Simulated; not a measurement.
**TaN: single points about a listed cell**

A set of self-consistent runs on TaN under further strains and shifts, swapped elements, distortions that keep the symmetry, to map its energy surface near the listed cell.

Method: DFT PBE, scalar-relativistic, plane waves, PAW.

1 further run of the same task is left out (set aside as unsound or not needed).

## 1. The starting structure

Symmetry: P-6m2, No. 187, hexagonal system. The conventional cell has a = 2.938 Å, b = 2.938 Å, c = 2.883 Å, α = 90.00°, β = 90.00°, γ = 120.00°. Around Ta (site symmetry -6m2) lie 6 N at 2.23 Å. Around N (site symmetry -6m2) lie 6 Ta at 2.23 Å.

Coordinates:

```
Ta N
1.0
     2.93800    0.00000    0.00000
    -1.46900    2.54438    0.00000
     0.00000    0.00000    2.88300
Ta N
1 1
Direct
  0.33333 0.66667 0.50000
  0.00000 0.00000 0.00000
```

The structure comes from the Crystallography Open Database.

## 2. A distortion of lower symmetry

What differs from the listed cell: strain xx, yy, zz, yz, xz, xy = -1.7, +4.7, +9.9, +4.8, +0.0, +0.0 %; atoms moved by 0.03 Å root mean square, at most 0.03 Å.

Input file input.yaml:

```yaml
crystal:
  lattice:
    - [2.8880528778, 0.0, 0.0]
    - [-1.4440264389, 2.6642474671, 0.1223593134]
    - [0.0, 0.13864347, 3.1681287]
  atoms:
    - { symbol: Ta, position: [0.3276076253, 0.6552152508, 0.4975217404] }
    - { symbol: "N", position: [0.005725708, 0.0114514159, 0.0024782596] }
basis:
  ecutwfc: 420
kpoints:
  mp_grid: { grid: [14, 14, 12] }
hamiltonian:
  xc: pbe
scf:
  occupations: { method: gaussian, width: 0.1 }
output:
  forces: true
  stress: true
  eigenvalues: true
  populations: true
```

On the command line:

```bash
$ dft run input.yaml --threads 1 --pin off --max-ram 1331MiB --backend cpu --events-out ev --progress --plain --runs-dir out
```

What it wrote:

```text
Warning: RAYON_NUM_THREADS=1 ignored (pool sized by the plan → 1); use --threads N
Engine: dft, x86_64-unknown-linux-gnu
Pseudopotentials: kind: paw
Pseudopotential: Ta, paw, valence charge 13, recommended cutoff 420 eV (normal), Ta.paw
Pseudopotential: N, paw, valence charge 5, recommended cutoff 420 eV (normal), N.paw
Functional definition: PBE
  parameter kappa = 0.804
  parameter beta = 0.06672455060314922
  exchange = pbe_x(kappa = kappa, mu = beta*pi^2/3)
  correlation = pbe_c(beta = beta)
Crystal: 2 atoms, lattice volume = 24.328 Å³
Basis set: ecut = 420 eV, 463 PW (Γ), exchange–correlation on 40×48×48 points (8 copies of the dense FFT grid, shifted against one another)
Bands: 13, of which v1, the nominal top of the filled ones, is band 9 counted from 1 (8 counted from 0)
Symmetry: 2 space group operations
Space group: Cm (ITA 8), of the structure as read, at distance tolerance 2.9e-5 Å
k-points: 639 of 2352 (time reversal used)
Non-local potential: Ta, projectors of the file, l = 0: 3, l = 1: 2, l = 2: 2, l = 3: 1
Non-local potential: N, projectors of the file, l = 0: 2, l = 1: 2, l = 2: 1
PAW form: soft (Blöchl's): semilocal exchange-correlation on the pseudo side does not see the compensation charge
PAW one-centre angular grid: Ta, 590 points (default); XC on 64 Gauss nodes
PAW one-centre angular grid: N, 110 points (default); XC on 64 Gauss nodes
Initial density: superposition of atomic densities (neutral atoms: chi_scale 0, normalization atom), corrected by the library's trained network
Initial wavefunctions: pseudopotential atomic-orbital guess
Functional: x = pbe(κ = 0.804, μ = 0.2195149727645171), c = pbe(β = 0.06672455060314922)
SCF iter   1: F=—  HF=-10317.947120 eV  |F-HF|=—  |Δ(HF+E_count)|=         —  Δρ=7.24e-3  dr2=5.77e-3  ethr=1.77e-3  ⟨swp⟩=5.6  Hψ=41116  notcnv=0
preconditioner: auto → none  [insulator: Δε(μ)=0.171 eV  Ē_g=9.741 eV  σ=0.100 eV  W_gap=0.59  n_scr=8 (ndim 8)  ℏωp=23.8 eV  f_vac=0.000  D(μ)=0.06/eV (n_scr^D=0)  ε∞_Penn≈7.0]
SCF iter   2: F=—  HF=-10317.947908 eV  |F-HF|=—  |Δ(HF+E_count)|=   7.89e-4  Δρ=3.51e-3  dr2=1.22e-3  ethr=3.21e-5  ⟨swp⟩=2.0  Hψ=15812  notcnv=0
SCF iter   3: F=—  HF=-10317.948391 eV  |F-HF|=—  |Δ(HF+E_count)|=   4.83e-4  Δρ=3.41e-4  dr2=1.86e-5  ethr=6.79e-6  ⟨swp⟩=2.2  Hψ=11580  notcnv=0
SCF iter   4: F=—  HF=-10317.948395 eV  |F-HF|=—  |Δ(HF+E_count)|=   3.70e-6  Δρ=7.77e-5  dr2=5.47e-7  ethr=1.04e-7  ⟨swp⟩=2.0  Hψ=13388  notcnv=0
iter 5 did not close the SCF: its close was put off for the readings that it lacked (scf_convergence_deferred on its scf_iter line)
SCF iter   5: F=-10317.948395 eV  HF=-10317.948395 eV  |F-HF|=2.20e-8  |Δ(HF+E_count)|=   3.33e-7  Δρ=1.63e-5  dr2=5.32e-8  ethr=3.04e-9  ⟨swp⟩=2.1  Hψ=13411  notcnv=0
SCF iter   6: F=-10317.948395 eV  HF=-10317.948395 eV  |F-HF|=5.31e-10  |Δ(HF+E_count)|=   3.23e-9  Δρ=3.65e-6  dr2=1.57e-9  ethr=2.96e-10  ⟨swp⟩=2.4  Hψ=30243  notcnv=0
SCF 1 converged in 6 iterations: F = -10317.948395 eV  dr2 = 1.57e-9
SCF converged after 6 iterations
Free energy (F): -10317.948395 eV
Harris-Foulkes:  -10317.948395 eV  (|F-HF|=5.31e-10)
Internal energy: -10317.948094 eV  (E = F + TS)
E sigma→0 (E₀):  -10317.948245 eV
Entropy (-TS):   -0.000302 eV (-0.151 meV/atom)
Fermi energy:    17.523957 eV
--- Per-component energies (eV) ---
  E_band       = -95.634223
  E_kinetic    = 491.005280
  E_local      = -680.605333  (includes V_loc(G=0)·N_el)
  E_nonlocal   = 58.461920
  E_hartree    = 222.797367
  E_xc         = -277.466236
  E_vxc        = -279.057763  (∫ρ·V_xc dr)
  E_paw        = -8522.902140  (= ΣΔE_a)
  E_vpaw       = -131.032967  (= ΣTr[D̂ρ^β])
  E_aug_tail   = 0.000234  (compensation charges beyond the density's cutoff)
  E_ewald      = -1609.239186
  E_smearing   = -0.000302  (= −TS)
  E_closure    = 0.000000  (closes the sum)
  Σ components = -10317.948395   (vs F -10317.948395, Δ=0.00e0)
--- Forces (eV/Å), atoms counted from 1 ---
  atom   1  Ta     0.00000000     0.62128385     0.01614014
  atom   2  N      0.00000000    -0.62128138    -0.01611628
  max |Σ_I F_I| component: 2.39e-5 eV/Å
--- Stress (GPa, compression-positive) ---
       -0.717422       0.000000       0.000000
        0.000000     -25.352983     -11.483390
        0.000000     -11.483389     -53.112250
  P = ⅓ Tr σ = -26.3942 GPa (-263.942 kbar)
--- Band table (eV; the first three rows and the last of 639) ---
  k-point 0: bands = ["-51.1880", "-17.6513", "-17.3006", "-17.1585", "0.9064", "13.5717", "13.7753", "14.4973", "14.6183", "19.1849", "19.4513", "20.3737", "21.4317"]
  k-point 1: bands = ["-51.1871", "-17.6773", "-17.2990", "-17.1568", "1.0066", "12.9070", "13.8644", "14.5467", "15.1425", "18.9565", "19.6015", "20.0836", "21.6197"]
  k-point 2: bands = ["-51.1845", "-17.7477", "-17.2947", "-17.1523", "1.2910", "11.8781", "13.9784", "14.6870", "15.9712", "18.3506", "19.5051", "20.1740", "21.8791"]
  k-point 638: bands = ["-51.1185", "-17.9886", "-17.6040", "-17.5156", "2.9481", "10.8737", "12.5890", "13.4685", "16.6732", "18.2563", "19.1495", "21.7739", "23.2342"]
--- Löwdin populations: 2 sites ---
  site symbol       q [e]
     0     Ta     12.1775
     1      N      5.7285
  spilling = 0.005225 (of n_electrons = 18.000000)
```

It took 52 s on 1 thread of an x86-64 CPU, shared host; peak memory 0.53 GiB.

Per atom:

| atom | Löwdin electrons |
| --- | --- |
| Ta1 | 12.18 |
| N2 | 5.73 |

Sizes of the forces (eV/Å): Ta1 0.62, N2 0.62.

## 3. Substitution of an element, cell strained: N → Sb, first probe

What differs from the listed cell: Sb takes all sites of N, and lengths are scaled by 1.169 as a first guess of the size; strain xx, yy, zz, yz, xz, xy = +0.5, +0.5, -2.5, +0.0, +0.0, +0.0 %.

Input file input.yaml:

```yaml
crystal:
  lattice:
    - [3.4511889936, 0.0, 0.0]
    - [-1.7255944968, 2.9888173418, 0.0]
    - [0.0, 0.0, 3.2854510093]
  atoms:
    - { symbol: Ta, position: [0.3333333333, 0.6666666667, 0.5] }
    - { symbol: Sb, position: [0.0, 0.0, 0.0] }
basis:
  ecutwfc: 420
kpoints:
  mp_grid: { grid: [6, 6, 6] }
hamiltonian:
  xc: pbe
scf:
  occupations: { method: gaussian, width: 0.1 }
output:
  forces: true
  stress: true
  eigenvalues: true
```

On the command line:

```bash
$ dft run input.yaml --threads 1 --pin off --max-ram 1331MiB --backend cpu --events-out ev --progress --plain --runs-dir out
```

What it wrote:

```text
[... 31 lines left out ...]
SCF 1 converged in 6 iterations: F = -16415.118780 eV  dr2 = 6.16e-9
SCF converged after 6 iterations
Free energy (F): -16415.118780 eV
Harris-Foulkes:  -16415.118780 eV  (|F-HF|=3.85e-9)
Internal energy: -16415.116706 eV  (E = F + TS)
E sigma→0 (E₀):  -16415.117743 eV
Entropy (-TS):   -0.002075 eV (-1.037 meV/atom)
Fermi energy:    20.216041 eV
--- Per-component energies (eV) ---
  E_band       = -113.618625
  E_kinetic    = 591.667610
  E_local      = -1697.824123  (includes V_loc(G=0)·N_el)
  E_nonlocal   = 383.223113
  E_hartree    = 767.343984
  E_xc         = -363.554471
  E_vxc        = -309.388578  (∫ρ·V_xc dr)
  E_paw        = -12977.436851  (= ΣΔE_a)
  E_vpaw       = -615.983925  (= ΣTr[D̂ρ^β])
  E_aug_tail   = 0.000151  (compensation charges beyond the density's cutoff)
  E_ewald      = -3118.536118
  E_smearing   = -0.002075  (= −TS)
  E_closure    = 0.000000  (closes the sum)
  Σ components = -16415.118780   (vs F -16415.118780, Δ=0.00e0)
--- Forces (eV/Å), atoms counted from 1 ---
  atom   1  Ta     0.00000000     0.00000000     0.00000000
  atom   2  Sb    -0.00000000     0.00000000     0.00000000
  max |Σ_I F_I| component: 1.30e-16 eV/Å
--- Stress (GPa, compression-positive) ---
       49.377820       0.000000       0.000000
        0.000000      49.377820       0.000000
        0.000000       0.000000      77.606395
  P = ⅓ Tr σ = 58.7873 GPa (587.873 kbar)
--- Band table (eV; the first three rows and the last of 28) ---
  k-point 0: bands = ["-47.4014", "-14.0609", "-14.0554", "-14.0554", "-8.8385", "-8.7843", "-8.7843", "-8.6984", "-8.6984", "6.3456", "17.0231", "17.5784", "17.5784", "21.2352", "21.8065", "21.8065", "25.8659", "26.3143"]
  k-point 1: bands = ["-47.3988", "-14.1400", "-14.0512", "-14.0512", "-8.8065", "-8.7892", "-8.7892", "-8.7020", "-8.7020", "6.8698", "16.2550", "17.8669", "17.8669", "20.8412", "20.9697", "20.9697", "26.1474", "27.0221"]
  k-point 2: bands = ["-47.3935", "-14.2943", "-14.0428", "-14.0428", "-8.7854", "-8.7854", "-8.7425", "-8.7228", "-8.7228", "8.3002", "13.8383", "18.5073", "18.5073", "19.9777", "19.9777", "21.9755", "25.9329", "25.9329"]
  k-point 27: bands = ["-47.3819", "-14.3310", "-14.2227", "-14.1663", "-8.8238", "-8.7087", "-8.6936", "-8.6744", "-8.6452", "10.5401", "14.0024", "14.8846", "17.6491", "19.2307", "22.4014", "24.2811", "25.5486", "25.7910"]
```

Wall time 5 s (1 thread of an x86-64 CPU, shared host); peak memory 0.33 GiB.

## 4. Substitution of an element, cell strained: N → Sb

Edit input.yaml of step 3 so:

```diff
@@ -11,3 +11,3 @@
 kpoints:
-  mp_grid: { grid: [6, 6, 6] }
+  mp_grid: { grid: [15, 15, 12] }
 hamiltonian:
```

On the command line:

```bash
$ dft run input.yaml --threads 1 --pin off --max-ram 1331MiB --backend cpu --events-out ev --progress --plain --runs-dir out
```

What it wrote:

```text
Warning: RAYON_NUM_THREADS=1 ignored (pool sized by the plan → 1); use --threads N
[... 3 set-up lines as earlier in the session ...]
Pseudopotential: Sb, paw, valence charge 15, recommended cutoff 420 eV (normal), Sb.paw
[... 5 set-up lines as earlier in the session ...]
Crystal: 2 atoms, lattice volume = 33.889 Å³
Basis set: ecut = 420 eV, 659 PW (Γ), exchange–correlation on 48×48×48 points (8 copies of the dense FFT grid, shifted against one another)
Bands: 18, of which v1, the nominal top of the filled ones, is band 14 counted from 1 (13 counted from 0)
Symmetry: 12 space group operations
Space group: P-6m2 (ITA 187), of the structure as read, at distance tolerance 3.2e-5 Å
k-points: 189 of 2700 (time reversal used)
[... 1 set-up line as earlier in the session ...]
Non-local potential: Sb, projectors of the file, l = 0: 2, l = 1: 2, l = 2: 2, l = 3: 2
[... 2 set-up lines as earlier in the session ...]
PAW one-centre angular grid: Sb, 590 points (default); XC on 64 Gauss nodes
[... 3 set-up lines as earlier in the session ...]
SCF iter   1: F=—  HF=-16415.123042 eV  |F-HF|=—  |Δ(HF+E_count)|=         —  Δρ=8.97e-3  dr2=3.52e-2  ethr=1.77e-3  ⟨swp⟩=5.8  Hψ=17717  notcnv=0
preconditioner: auto → none  [metal: Δε(μ)=0.033 eV  Ē_g=8.598 eV  σ=0.100 eV  W_gap=0.18  n_scr=8 (ndim 8)  ℏωp=20.2 eV  f_vac=0.000  D(μ)=0.40/eV (n_scr^D=0)  sad-step TF]
SCF iter   2: F=—  HF=-16415.116897 eV  |F-HF|=—  |Δ(HF+E_count)|=   6.15e-3  Δρ=5.12e-3  dr2=1.15e-2  ethr=1.26e-4  ⟨swp⟩=1.0  Hψ=4915  notcnv=0
SCF iter   3: F=—  HF=-16415.114014 eV  |F-HF|=—  |Δ(HF+E_count)|=   2.88e-3  Δρ=7.01e-4  dr2=2.32e-4  ethr=4.10e-5  ⟨swp⟩=2.0  Hψ=4338  notcnv=0
SCF iter   4: F=—  HF=-16415.113955 eV  |F-HF|=—  |Δ(HF+E_count)|=   5.95e-5  Δρ=2.02e-4  dr2=1.34e-5  ethr=8.29e-7  ⟨swp⟩=2.9  Hψ=6373  notcnv=0
SCF iter   5: F=—  HF=-16415.113952 eV  |F-HF|=—  |Δ(HF+E_count)|=   2.66e-6  Δρ=4.04e-5  dr2=2.42e-7  ethr=4.80e-8  ⟨swp⟩=2.0  Hψ=4347  notcnv=0
SCF iter   6: F=-16415.113952 eV  HF=-16415.113952 eV  |F-HF|=3.02e-9  |Δ(HF+E_count)|=   1.05e-7  Δρ=6.82e-6  dr2=9.85e-9  ethr=3.57e-10  ⟨swp⟩=6.2  Hψ=15075  notcnv=0
SCF 1 converged in 6 iterations: F = -16415.113952 eV  dr2 = 9.85e-9
SCF converged after 6 iterations
Free energy (F): -16415.113952 eV
Harris-Foulkes:  -16415.113952 eV  (|F-HF|=3.02e-9)
Internal energy: -16415.111654 eV  (E = F + TS)
E sigma→0 (E₀):  -16415.112803 eV
Entropy (-TS):   -0.002298 eV (-1.149 meV/atom)
Fermi energy:    20.115525 eV
--- Per-component energies (eV) ---
  E_band       = -113.577642
  E_kinetic    = 591.680926
  E_local      = -1697.883764  (includes V_loc(G=0)·N_el)
  E_nonlocal   = 383.244009
  E_hartree    = 767.379959
  E_xc         = -363.552454
  E_vxc        = -309.386081  (∫ρ·V_xc dr)
  E_paw        = -12977.444363  (= ΣΔE_a)
  E_vpaw       = -615.990268  (= ΣTr[D̂ρ^β])
  E_aug_tail   = 0.000151  (compensation charges beyond the density's cutoff)
  E_ewald      = -3118.536118
  E_smearing   = -0.002298  (= −TS)
  E_closure    = 0.000000  (closes the sum)
  Σ components = -16415.113952   (vs F -16415.113952, Δ=0.00e0)
--- Forces (eV/Å), atoms counted from 1 ---
  atom   1  Ta    -0.00000000     0.00000000     0.00000000
  atom   2  Sb     0.00000000     0.00000000     0.00000000
  max |Σ_I F_I| component: 1.11e-16 eV/Å
--- Stress (GPa, compression-positive) ---
       48.973950      -0.000000       0.000000
        0.000000      48.973950       0.000000
        0.000000       0.000000      78.360533
  P = ⅓ Tr σ = 58.7695 GPa (587.695 kbar)
--- Band table (eV; the first three rows and the last of 189) ---
  k-point 0: bands = ["-47.3920", "-14.0521", "-14.0472", "-14.0472", "-8.8418", "-8.7878", "-8.7878", "-8.7034", "-8.7034", "6.3444", "17.0260", "17.5803", "17.5803", "21.2344", "21.8117", "21.8117", "25.8648", "26.3147"]
  k-point 1: bands = ["-47.3913", "-14.0734", "-14.0460", "-14.0460", "-8.8333", "-8.7896", "-8.7896", "-8.7039", "-8.7039", "6.4777", "16.8659", "17.6552", "17.6552", "21.0205", "21.5471", "21.5471", "25.9364", "26.6129"]
  k-point 2: bands = ["-47.3893", "-14.1312", "-14.0429", "-14.0429", "-8.8099", "-8.7929", "-8.7929", "-8.7068", "-8.7068", "6.8686", "16.2564", "17.8689", "17.8689", "20.8424", "20.9741", "20.9741", "26.1463", "27.0229"]
  k-point 188: bands = ["-47.3724", "-14.3225", "-14.2146", "-14.1580", "-8.8273", "-8.7138", "-8.6968", "-8.6778", "-8.6502", "10.5389", "14.0026", "14.8848", "17.6486", "19.2333", "22.4043", "24.2860", "25.5523", "25.7958"]
```

Run time: 23 s. Hardware: 1 thread of an x86-64 CPU, shared host; peak memory 0.44 GiB.

[end of part 1 of 2]
